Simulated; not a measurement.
**AgI: stress in a strained cell**

Aim: deform AgI (zz strain of -1 %) and compute stress, forces and field gradients with LAPW, PAW and all-electron datasets made for the crystal.

Program: an electronic-structure code. Level of theory: DFT PBEsol, scalar-relativistic. These are calculated values, not measurements.

### Step 1. The structure to begin with

The structure is cubic, space group Fm-3m (No. 225). Conventional cell: a = 6.067 Å, b = 6.067 Å, c = 6.067 Å, α = 90.00°, β = 90.00°, γ = 90.00°. Ag (site symmetry m-3m) has 6 I at 3.03 Å as nearest neighbours. Around I (site symmetry m-3m) lie 6 Ag at 3.03 Å.

Structure file:

```cif
data_structure
_symmetry_space_group_name_H-M 'Fm-3m'
_symmetry_Int_Tables_number 225
_cell_length_a 6.0670
_cell_length_b 6.0670
_cell_length_c 6.0670
_cell_angle_alpha 90.000
_cell_angle_beta 90.000
_cell_angle_gamma 90.000
_cell_volume 223.32
loop_
_atom_site_label
_atom_site_type_symbol
_atom_site_symmetry_multiplicity
_atom_site_Wyckoff_symbol
_atom_site_fract_x
_atom_site_fract_y
_atom_site_fract_z
_atom_site_occupancy
Ag1 Ag 4 a 0.00000 0.00000 0.00000 1
I1 I 4 b 0.50000 0.00000 0.00000 1
```

The file gives the conventional cell by its symmetry; the runs use the cell typed in the input.

Atoms are numbered in the order of the input: Ag1, I2.

### Step 2. After the deformation

Space group Fm-3m before, I4/mmm after.

### Step 3. LAPW, all electrons

Contents of input.yaml:

```yaml
crystal:
  lattice:
    - [0.0, 3.0335, 3.003165]
    - [3.0335, 0.0, 3.003165]
    - [3.0335, 3.0335, 0.0]
  atoms:
    - { symbol: Ag, position: [0.0, 0.0, 0.0] }
    - { symbol: I, position: [0.5, 0.5, 0.5] }
kpoints:
  mp_grid: { grid: [8, 8, 8] }
  band_path:
    path:
      - [0.0, 0.0, 0.0]
      - [0.0, 0.5, 0.5]
      - [0.25, 0.75, 0.5]
      - [0.0, 0.5, 0.0]
      - [0.0, 0.0, 0.0]
      - [0.5, 0.5, 0.0]
      - [0.3775380063, 0.6224619937, 0.0]
      - [-0.3775380063, 0.3775380063, 0.0]
      - [0.0, 0.0, 0.0]
    npoints: 5
scf:
  occupations: { method: fermi_dirac, width: 0.01 }
hamiltonian:
  xc: pbesol
  pseudopotentials: { kind: all_electron, lapw: { basis_error: 0.00025 } }
output:
  forces: true
  stress: true
  eigenvalues: true
```

Run with:

```
$ dft run input.yaml --threads 1 --pin off --max-ram 3072MiB --backend cpu --events-out ev --progress --plain --runs-dir out
```

Standard output:

```text
LAPW: plane waves up to 8.020 Å⁻¹, error target 2.5e-4 eV per atom; small_component_spin mean_spin; Ag in spheres of 1.524 Å, 19 of its electrons in bands, Dirac shells []; I in spheres of 1.480 Å, 25 of its electrons in bands, Dirac shells []
Engine: dft
Pseudopotentials: kind: all_electron
Pseudopotential: Ag, LAPW, valence charge 19, Koelling and Harmon's equation, gaussian nucleus
Pseudopotential: I, LAPW, valence charge 25, Koelling and Harmon's equation, gaussian nucleus
Functional definition: PBEsol
  exchange = pbesol_x
  correlation = pbesol_c
Crystal: 2 atoms, lattice volume = 55.271 Å³
Basis set: ecut = 245.03530226315155 eV, 515 PW (Γ), exchange–correlation at level 2
Bands: 27, of which v1, the nominal top of the filled ones, is band 22 counted from 1 (21 counted from 0)
Symmetry: 16 space group operations
Space group: I4/mmm (ITA 139), of the structure as read, at distance tolerance 3.8e-5 Å
k-points: 59 of 512
Non-local potential: Ag, projectors of the file, none
Non-local potential: I, projectors of the file, none
Initial density: superposition of atomic densities (chi_scale 0.1, normalization cell, long waves kept (reshape's long-wave potential 0.00 eV rms))
Initial wavefunctions: plane waves of lowest kinetic energy (no species holds an atomic orbital)
Functional: x = pbesol(κ = 0.804, μ = 0.12345679012345678), c = pbesol(β = 0.046)
iter 1 solved again at ethr=2.56e-4 eV; its pass at ethr=1.00e-1 eV (dr2=1.13e-1 eV) is discarded
SCF iter   1: F=—  HF=-338149.681965 eV  |F-HF|=—  |Δ(HF+E_count)|=         —  Δρ=1.04e-2  dr2=1.13e-1  ethr=2.56e-4  ⟨swp⟩=3.0  Hψ=10613  notcnv=0
preconditioner: auto → none  [insulator: Δε(μ)=0.395 eV  Ē_g=10.145 eV  σ=0.010 eV  W_gap=1.00  n_scr=14 (ndim 8)  ℏωp=21.2 eV  f_vac=0.066  D(μ)=0.00/eV (n_scr^D=0)  ε∞_Penn≈5.4]
iter 2 solved again at ethr=1.25e-5 eV; its pass at ethr=2.56e-4 eV (dr2=5.49e-3 eV) is discarded
SCF iter   2: F=—  HF=-338149.612434 eV  |F-HF|=—  |Δ(HF+E_count)|=   6.95e-2  Δρ=2.96e-3  dr2=5.49e-3  ethr=1.25e-5  ⟨swp⟩=2.0  Hψ=8641  notcnv=0
SCF iter   3: F=—  HF=-338149.577862 eV  |F-HF|=—  |Δ(HF+E_count)|=   3.46e-2  Δρ=2.21e-3  dr2=2.48e-3  ethr=1.25e-5  ⟨swp⟩=3.0  Hψ=5330  notcnv=0
SCF iter   4: F=—  HF=-338149.577255 eV  |F-HF|=—  |Δ(HF+E_count)|=   6.06e-4  Δρ=4.92e-4  dr2=9.53e-5  ethr=5.64e-6  ⟨swp⟩=2.0  Hψ=4893  notcnv=0
SCF iter   5: F=—  HF=-338149.577294 eV  |F-HF|=—  |Δ(HF+E_count)|=   3.85e-5  Δρ=5.87e-5  dr2=1.63e-6  ethr=2.17e-7  ⟨swp⟩=2.0  Hψ=4602  notcnv=0
SCF iter   6: F=—  HF=-338149.577294 eV  |F-HF|=—  |Δ(HF+E_count)|=   3.73e-7  Δρ=1.06e-5  dr2=7.93e-8  ethr=3.70e-9  ⟨swp⟩=2.2  Hψ=4615  notcnv=0
SCF iter   7: F=-338149.577294 eV  HF=-338149.577294 eV  |F-HF|=2.04e-9  |Δ(HF+E_count)|=   1.45e-8  Δρ=1.30e-6  dr2=7.33e-10  ethr=1.80e-10  ⟨swp⟩=2.7  Hψ=4680  notcnv=0
SCF 1 converged in 7 iterations: F = -338149.577294 eV  dr2 = 7.33e-10
NSCF: frozen V_eff on 41 k-points
SCF converged after 7 iterations
Free energy (F): -338149.577294 eV
Harris-Foulkes:  -338149.577294 eV  (|F-HF|=2.04e-9)
Internal energy: -338149.577294 eV  (E = F + TS)
E sigma→0 (E₀):  -338149.577294 eV
Fermi energy:    11.596879 eV
--- Per-component energies (eV) ---
  E_band       = -1610.593759
  E_kinetic    = 356005.049572
  E_xc         = -8856.382200
  E_electrostatic = -685298.244666  (all electrons and nuclei)
  E_smearing   = -0.000000  (= −TS)
  E_closure    = 0.000000  (closes the sum)
  E_atoms      = -338144.261270  (free atoms, spherical and without spin; not in F)
  Σ components = -338149.577294   (vs F -338149.577294, Δ=0.00e0)
  Basis errors (estimates in eV, not in F): energy 9.7e-5 per atom: plane waves 8.8e-5 (4.8e-5 summed), levels above the bands 0.0e0, relativity 4.1e-9, radial functions 8.8e-6, core shells 1.1e-7; eigenvalues (radial functions only) 5.3e-7; not estimated: angular momenta, meshes, grids; target (lapw.basis_error) 2.5e-4; muffin-tin radii Ag 1.524 Å, I 1.480 Å
--- Forces (eV/Å), atoms counted from 1 ---
  atom   1  Ag    -0.00000000     0.00000000     0.00000000
  atom   2  I     -0.00000000     0.00000000     0.00000000
  max |Σ_I F_I| component: 1.28e-29 eV/Å
--- Stress (GPa, compression-positive) ---
       -1.406237       0.000000       0.000000
        0.000000      -1.406237       0.000000
        0.000000       0.000000      -1.100492
  P = ⅓ Tr σ = -1.3043 GPa (-13.043 kbar)
--- Band table (eV; the first three rows and the last of 59) ---
  k-point 0: bands = ["-163.5329", "-110.5998", "-110.5956", "-110.5956", "-79.2719", "-42.8160", "-42.8126", "-42.8126", "-33.5123", "-33.5094", "-33.5094", "-33.5072", "-33.5057", "-1.8642", "7.9596", "7.9708", "8.0049", "8.0049", "8.0274", "9.8716", "9.9128", "9.9128", "12.2500", "19.4414", "19.4414", "19.4769", "20.2707"]
  k-point 1: bands = ["-163.5329", "-110.5998", "-110.5956", "-110.5956", "-79.2719", "-42.8161", "-42.8127", "-42.8126", "-33.5123", "-33.5093", "-33.5093", "-33.5071", "-33.5056", "-1.7801", "7.7588", "7.7760", "7.8797", "8.0358", "8.0484", "9.1685", "10.1558", "10.1677", "13.1643", "18.2798", "19.0348", "19.1349", "20.1909"]
  k-point 2: bands = ["-163.5329", "-110.5998", "-110.5956", "-110.5956", "-79.2719", "-42.8162", "-42.8129", "-42.8127", "-33.5122", "-33.5092", "-33.5092", "-33.5070", "-33.5055", "-1.5622", "7.1686", "7.3921", "7.4159", "8.1210", "8.1283", "8.6270", "10.6781", "10.6959", "14.3421", "17.3267", "17.8085", "17.9308", "20.1712"]
  k-point 58: bands = ["-163.5329", "-110.5998", "-110.5956", "-110.5956", "-79.2719", "-42.8167", "-42.8129", "-42.8129", "-33.5125", "-33.5087", "-33.5087", "-33.5068", "-33.5059", "-1.1406", "7.0410", "7.8028", "8.1050", "8.3372", "8.3372", "8.5443", "8.7043", "8.7043", "11.7990", "16.7122", "20.7412", "21.2553", "21.2553"]
```

It took 14 s on 1 thread of Intel Xeon 6975P-C (Granite Rapids), shared host; peak memory 0.49 GiB.

This run gives: pressure -1.30 GPa; gap 0.42 eV, indirect from N to M.

### Step 4. Frozen-core PAW

Contents of input.yaml:

```yaml
crystal:
  lattice:
    - [0.0, 3.0335, 3.003165]
    - [3.0335, 0.0, 3.003165]
    - [3.0335, 3.0335, 0.0]
  atoms:
    - { symbol: Ag, position: [0.0, 0.0, 0.0] }
    - { symbol: I, position: [0.5, 0.5, 0.5] }
kpoints:
  mp_grid: { grid: [8, 8, 8] }
scf:
  occupations: { method: fermi_dirac, width: 0.01 }
hamiltonian:
  xc: pbesol
  pseudopotentials: { kind: paw }
output:
  forces: true
  stress: true
  eigenvalues: true
  efg: { contact_densities: true }
  write_density: true
  write_potential: true
  elf: true
  volumetric_format: npy
```

Run with:

```
$ dft run input.yaml --threads 1 --pin off --max-ram 3072MiB --backend cpu --events-out ev --progress --plain --runs-dir out
```

Standard output:

```text
Ag, I: output.efg is read without spin–orbit coupling, which moves field gradients at and beside such atoms by some per cent and up to a factor of two; PAW files take it under magnetization.noncollinear and magnetization.spin_orbit
[... 1 set-up line as earlier in the session ...]
Pseudopotentials: kind: paw
Pseudopotential: Ag, paw, valence charge 19, recommended cutoff 420 eV (normal)
Pseudopotential: I, paw, valence charge 17, recommended cutoff 420 eV (normal)
[... 3 set-up lines as earlier in the session ...]
Crystal: 2 atoms, lattice volume = 55.271 Å³
Basis set: ecut = 420 eV, 1067 PW (Γ), exchange–correlation on 60×60×60 points (8 copies of the dense FFT grid, shifted against one another)
Bands: 22, of which v1, the nominal top of the filled ones, is band 18 counted from 1 (17 counted from 0)
[... 2 set-up lines as earlier in the session ...]
k-points: 59 of 512
Non-local potential: Ag, projectors of the file, l = 0: 3, l = 1: 2, l = 2: 2, l = 3: 1
Non-local potential: I, projectors of the file, l = 0: 2, l = 1: 2, l = 2: 2, l = 3: 2
PAW form: soft (Blöchl's): semilocal exchange-correlation on the pseudo side does not see the compensation charge
PAW frozen core: Ag, regenerated for the run's functional, and the local potential with it (the file was generated under x = pbe(κ = 0.804, μ = 0.2195149727645171), c = pbe(β = 0.06672455060314922))
PAW frozen core: I, regenerated for the run's functional, and the local potential with it (the file was generated under x = pbe(κ = 0.804, μ = 0.2195149727645171), c = pbe(β = 0.06672455060314922))
PAW one-centre angular grid: Ag, 590 points (default); XC on 64 Gauss nodes
PAW one-centre angular grid: I, 590 points (default); XC on 64 Gauss nodes
Initial density: superposition of atomic densities (neutral atoms: chi_scale 0, normalization atom), corrected by the library's trained network
Initial wavefunctions: pseudopotential atomic-orbital guess
[... 1 set-up line as earlier in the session ...]
SCF iter   1: F=—  HF=-14954.818377 eV  |F-HF|=—  |Δ(HF+E_count)|=         —  Δρ=5.45e-3  dr2=1.68e-2  ethr=1.77e-3  ⟨swp⟩=6.2  Hψ=6264  notcnv=0
preconditioner: auto → none  [insulator: Δε(μ)=0.353 eV  Ē_g=9.615 eV  σ=0.010 eV  W_gap=1.00  n_scr=14 (ndim 8)  ℏωp=21.2 eV  f_vac=0.043  D(μ)=0.00/eV (n_scr^D=0)  ε∞_Penn≈5.9]
SCF iter   2: F=—  HF=-14954.812925 eV  |F-HF|=—  |Δ(HF+E_count)|=   5.45e-3  Δρ=2.25e-3  dr2=2.04e-3  ethr=4.68e-5  ⟨swp⟩=2.9  Hψ=3126  notcnv=0
SCF iter   3: F=—  HF=-14954.812449 eV  |F-HF|=—  |Δ(HF+E_count)|=   4.76e-4  Δρ=7.85e-4  dr2=2.56e-4  ethr=5.67e-6  ⟨swp⟩=2.8  Hψ=2667  notcnv=0
SCF iter   4: F=—  HF=-14954.812429 eV  |F-HF|=—  |Δ(HF+E_count)|=   1.97e-5  Δρ=3.31e-4  dr2=3.04e-5  ethr=7.12e-7  ⟨swp⟩=2.0  Hψ=1632  notcnv=0
SCF iter   5: F=—  HF=-14954.812443 eV  |F-HF|=—  |Δ(HF+E_count)|=   1.37e-5  Δρ=3.98e-5  dr2=4.62e-7  ethr=8.43e-8  ⟨swp⟩=2.4  Hψ=1875  notcnv=0
SCF iter   6: F=-14954.812444 eV  HF=-14954.812444 eV  |F-HF|=1.53e-9  |Δ(HF+E_count)|=   3.38e-7  Δρ=4.83e-6  dr2=9.42e-9  ethr=2.78e-10  ⟨swp⟩=10.2  Hψ=8734  notcnv=0
SCF 1 converged in 6 iterations: F = -14954.812444 eV  dr2 = 9.42e-9
SCF converged after 6 iterations
Free energy (F): -14954.812444 eV
Harris-Foulkes:  -14954.812444 eV  (|F-HF|=1.53e-9)
Internal energy: -14954.812444 eV  (E = F + TS)
E sigma→0 (E₀):  -14954.812444 eV
Fermi energy:    9.979688 eV
--- Per-component energies (eV) ---
  E_band       = -678.173459
  E_kinetic    = 717.102762
  E_local      = -4600.552746  (includes V_loc(G=0)·N_el)
  E_nonlocal   = -3.283868
  E_hartree    = 2200.686377
  E_xc         = -309.137034
  E_vxc        = -360.518776  (∫ρ·V_xc dr)
  E_paw        = -8573.817346  (= ΣΔE_a)
  E_vpaw       = -832.300077  (= ΣTr[D̂ρ^β])
  E_aug_tail   = 0.000294  (compensation charges beyond the density's cutoff)
  E_ewald      = -4386.545764
  E_core_change = 0.734881  (= ΣΔE_core)
  E_smearing   = -0.000000  (= −TS)
  E_closure    = 0.000000  (closes the sum)
  Σ components = -14954.812444   (vs F -14954.812444, Δ=0.00e0)
--- Forces (eV/Å), atoms counted from 1 ---
  atom   1  Ag     0.00000000     0.00000000     0.00000000
  atom   2  I      0.00000000     0.00000000     0.00000000
  max |Σ_I F_I| component: 2.52e-29 eV/Å
--- Stress (GPa, compression-positive) ---
       -1.413981       0.000000       0.000000
        0.000000      -1.413981       0.000000
        0.000000       0.000000      -1.108330
  P = ⅓ Tr σ = -1.3121 GPa (-13.121 kbar)
--- PAW observables at the nuclei: V_zz in 10²¹ V/m², potentials from the cell's mean, atoms counted from 1 ---
  atom   1  Ag V_zz =    -0.428922   η = 0.0000   by run symmetry: allowed
            electrostatic potential = -7476.831012 V   contact ρ = 946950.507442 e/Å³
  atom   2  I  V_zz =    +1.474244   η = 0.0000   by run symmetry: allowed
            electrostatic potential = -8890.558900 V   contact ρ = 1601691.675337 e/Å³
--- Band table (eV; the first three rows and the last of 59) ---
  k-point 0: bands = ["-80.8892", "-44.4340", "-44.4304", "-44.4304", "-35.1325", "-35.1296", "-35.1296", "-35.1268", "-35.1255", "-3.4801", "6.3444", "6.3557", "6.3899", "6.3899", "6.4125", "8.2544", "8.2958", "8.2958", "10.6331", "17.8245", "17.8245", "17.8601"]
  k-point 1: bands = ["-80.8892", "-44.4341", "-44.4305", "-44.4305", "-35.1325", "-35.1296", "-35.1296", "-35.1268", "-35.1254", "-3.3960", "6.1434", "6.1608", "6.2645", "6.4208", "6.4335", "7.5517", "8.5389", "8.5509", "11.5472", "16.6634", "17.4183", "17.5184"]
  k-point 2: bands = ["-80.8892", "-44.4342", "-44.4307", "-44.4305", "-35.1324", "-35.1295", "-35.1294", "-35.1267", "-35.1253", "-3.1780", "5.5522", "5.7765", "5.8004", "6.5060", "6.5134", "7.0113", "9.0613", "9.0790", "12.7250", "15.7101", "16.1921", "16.3143"]
  k-point 58: bands = ["-80.8892", "-44.4348", "-44.4308", "-44.4308", "-35.1327", "-35.1289", "-35.1289", "-35.1265", "-35.1257", "-2.7563", "5.4235", "6.1878", "6.4900", "6.7223", "6.7223", "6.9293", "7.0871", "7.0871", "10.1815", "15.0956", "19.1249", "19.6395"]
```

It took 3.8 s on 1 thread of Intel Xeon 6975P-C (Granite Rapids), shared host; peak memory 0.49 GiB.

Read from it: pressure -1.31 GPa; gap on the k mesh 0.42 eV; Vzz Ag1 -0.43 (η = 0.00), I2 1.47 (η = 0.00) (10²¹ V/m²).

The fields are shown in the conventional cell of this run's space group, carried over from its grid by interpolation.

Density in a lattice plane of the grid's cell (edges 4.29 and 6.01 Å, at 0.000 of the third edge), which holds Ag and I.

Ten even steps from ' ' (0.02 e/Å³) to '@' (21.11 e/Å³):
```
##++--..                      ..--++
::::..                          ..::
                                    
                                    
                                    
                                    
                                    
....                              ..
**++::                          ::++
@@##--..                      ..--##
**++::                          ::++
....                              ..
                                    
                                    
                                    
                                    
                                    
::::..                          ..::
##++--..                      ..--++
@@%%==..                      ..==%%
```
Columns run along the first of these edges and rows up along the second, over one cell in 18 and 20 even steps from the bottom left corner. Atoms in the plane (fractional): Ag at (0.00, 0.00), I at (0.00, 0.50).

ELF in the same plane.

Values, 12 rows by 8 columns:
```
0.62 0.47 0.18 0.07 0.05 0.07 0.18 0.47
0.25 0.18 0.11 0.04 0.02 0.04 0.11 0.18
0.32 0.29 0.16 0.04 0.01 0.04 0.16 0.29
0.66 0.68 0.59 0.14 0.02 0.14 0.59 0.68
0.34 0.56 0.68 0.32 0.05 0.32 0.68 0.56
0.78 0.38 0.67 0.39 0.06 0.39 0.67 0.38
0.34 0.56 0.68 0.32 0.05 0.32 0.68 0.56
0.66 0.68 0.59 0.14 0.02 0.14 0.59 0.68
0.32 0.29 0.16 0.04 0.01 0.04 0.16 0.29
0.25 0.18 0.11 0.04 0.02 0.04 0.11 0.18
0.62 0.47 0.18 0.07 0.05 0.07 0.18 0.47
0.87 0.60 0.23 0.09 0.06 0.09 0.23 0.60
```
Columns run along the first of these edges and rows up along the second, over one cell in 8 and 12 even steps from the bottom left corner. Atoms in the plane (fractional): Ag at (0.00, 0.00), I at (0.00, 0.50).

Both are smooth fields of the valence electrons: close to the nuclei they are not physical.

Outside the cores ELF peaks at 0.70 beside I, off the lines to its neighbours, 1.2 Å from I.

[end of part 1 of 2]
